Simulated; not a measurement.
# Molecular dynamics of CsSO3F

The input (input.yaml):

```yaml
accuracy: low
crystal:
  lattice:
    - [7.987305, 0.0, 0.0]
    - [0.0, 8.366436, 0.0]
    - [-3.394785, 0.0, 7.568391]
  atoms:
    - { symbol: Cs, position: [0.16339715, 0.5478832, 0.35434339] }
    - { symbol: Cs, position: [0.81861949, 0.11197214, 0.30878729] }
    - { symbol: Cs, position: [0.29163223, 0.88164676, 0.83563889] }
    - { symbol: Cs, position: [0.69951826, 0.46229762, 0.61240016] }
    - { symbol: S, position: [0.69537154, 0.54753171, 0.15169477] }
    - { symbol: S, position: [0.31111929, 0.37471981, 0.79627188] }
    - { symbol: S, position: [0.69958471, 0.93613048, 0.69627047] }
    - { symbol: S, position: [0.33246279, 0.16786491, 0.22050037] }
    - { symbol: O, position: [0.14674834, 0.41260593, 0.8039588] }
    - { symbol: O, position: [0.80296478, 1.08821873, 0.73690444] }
    - { symbol: O, position: [0.42700403, 0.2449117, 0.90127958] }
    - { symbol: O, position: [0.76797913, 0.70802768, 0.18289823] }
    - { symbol: O, position: [0.38577825, 0.48714251, 0.72533059] }
    - { symbol: O, position: [0.50898775, 0.54855786, 0.12145802] }
    - { symbol: O, position: [0.53049797, -0.05335306, 0.71233099] }
    - { symbol: O, position: [0.77531754, 0.43284915, 0.08111871] }
    - { symbol: O, position: [0.24747275, 0.12086597, 0.3322849] }
    - { symbol: O, position: [0.6799445, 0.86625004, 0.52474532] }
    - { symbol: O, position: [0.43032867, 0.31544863, 0.24431778] }
    - { symbol: O, position: [0.41924989, 1.02904047, 0.17955395] }
    - { symbol: F, position: [0.81874623, 0.80911274, 0.82709535] }
    - { symbol: F, position: [0.20654365, 0.24568389, 0.58819511] }
    - { symbol: F, position: [0.85358394, 0.50022986, 0.38962031] }
    - { symbol: F, position: [0.14083517, 0.20519926, 0.02781717] }
basis:
  ecutwfc: 500.0
kpoints:
  mp_grid: { grid: [1, 1, 1] }
hamiltonian:
  xc: r2scan
scf:
  occupations: { method: fermi_dirac, width: 0.05 }
  lower_state_search: "off"
md:
  timestep: 1
  n_steps: 180
  ensemble: nvt_langevin
  temperature: 1920.0
  initial_velocities: maxwell_boltzmann
  seed: 478267
  friction: 0.005
```

Command:

```bash
$ dft run input.yaml --threads 2 --pin off --max-ram 5120MiB --backend cpu --events-out ev --progress --plain --runs-dir out
```

It goes on from the last frame of an earlier run, with new velocities.

Output, in part (step lines):

```
md step     0: t =     0.00 fs  T =  1840.0 K  F+E_penalty+E_count = -36428.55117034 eV  E_kin = 5.708122 eV  (10 SCF iters)
md step     1: t =     1.00 fs  T =  1731.4 K  F+E_penalty+E_count = -36428.15840353 eV  E_kin = 5.371110 eV  (9 SCF iters)
md step     2: t =     2.00 fs  T =  1544.9 K  F+E_penalty+E_count = -36427.76303308 eV  E_kin = 4.792587 eV  (9 SCF iters)
md step     3: t =     3.00 fs  T =  1547.3 K  F+E_penalty+E_count = -36427.47698436 eV  E_kin = 4.799945 eV  (9 SCF iters)
md step     4: t =     4.00 fs  T =  1528.5 K  F+E_penalty+E_count = -36427.35098749 eV  E_kin = 4.741757 eV  (9 SCF iters)
md step     5: t =     5.00 fs  T =  1601.0 K  F+E_penalty+E_count = -36427.41953014 eV  E_kin = 4.966719 eV  (7 SCF iters)
md step     6: t =     6.00 fs  T =  1645.1 K  F+E_penalty+E_count = -36427.63981999 eV  E_kin = 5.103550 eV  (6 SCF iters)
md step     7: t =     7.00 fs  T =  1684.6 K  F+E_penalty+E_count = -36427.93214320 eV  E_kin = 5.226048 eV  (7 SCF iters)
[... lines left out ...]
md step   180: t =   180.00 fs  T =  1863.2 K  F+E_penalty+E_count = -36427.24871268 eV  E_kin = 5.780138 eV  (9 SCF iters)
```

The steps, from the saved trajectory:

| time (fs) | T (K) | potential energy less start (eV) |
| --- | --- | --- |
| 0.0 | 1840 | 0.000 |
| 6.0 | 1645 | 0.911 |
| 12.0 | 1863 | 0.364 |
| 18.0 | 1404 | 1.575 |
| 24.0 | 2089 | 0.244 |
| 30.0 | 1653 | 0.883 |
| 36.0 | 1881 | 0.028 |
| 42.0 | 1366 | 1.438 |
| 48.0 | 1439 | 0.937 |
| 54.0 | 1416 | 1.000 |
| 60.0 | 1600 | 0.804 |
| 66.0 | 1764 | 0.319 |
| 72.0 | 1067 | 2.296 |
| 78.0 | 1282 | 1.624 |
| 84.0 | 1645 | 0.777 |
| 90.0 | 1827 | -0.277 |
| 96.0 | 1691 | 0.430 |
| 102.0 | 1759 | 0.096 |
| 108.0 | 1602 | 0.670 |
| 114.0 | 1616 | 0.803 |
| 120.0 | 2093 | 0.152 |
| 126.0 | 1689 | 1.087 |
| 132.0 | 2097 | 0.164 |
| 138.0 | 2515 | -0.291 |
| 144.0 | 2357 | 0.009 |
| 150.0 | 2077 | 0.874 |
| 156.0 | 1688 | 2.263 |
| 162.0 | 2072 | 1.673 |
| 168.0 | 2405 | 0.652 |
| 174.0 | 1945 | 1.345 |
| 180.0 | 1863 | 1.302 |

All steps were run. A run of 0.18 ps of so small a system gives no equilibrium averages. Limits of this set-up: coarse k mesh, low accuracy level.

Mean squared displacements from the first frame to the last, about the centre of mass: Cs 0.33 Å², S 0.91 Å², O 1.34 Å², F 1.43 Å².

Last frame:

```xyz
24
Lattice="7.9873 0.0000 0.0000 0.0000 8.3664 0.0000 -3.3948 0.0000 7.5684" Properties=species:S:1:pos:R:3
Cs 0.380 4.774 2.212
Cs 6.165 1.128 1.896
Cs -0.770 7.233 6.694
Cs 3.455 3.809 4.844
S 4.877 5.404 1.534
S 0.092 3.431 6.508
S 4.154 8.000 5.320
S 1.708 0.158 2.272
O -0.998 3.410 7.381
O 4.983 9.159 5.208
O 1.082 2.475 6.830
O 5.434 6.669 1.060
O 0.571 4.516 5.610
O 3.529 5.283 1.637
O 2.660 -0.287 5.242
O 5.764 4.464 0.839
O 0.874 -0.757 2.973
O 4.702 6.694 4.857
O 1.294 1.464 2.837
O 3.074 8.147 1.751
F 4.365 7.810 7.099
F -0.338 2.414 4.871
F 5.613 5.294 3.019
F 0.864 0.318 0.997
```

Time of the run: 37 min on 2 threads of Arm Neoverse V1, on a shared host, peak memory 1 GiB.
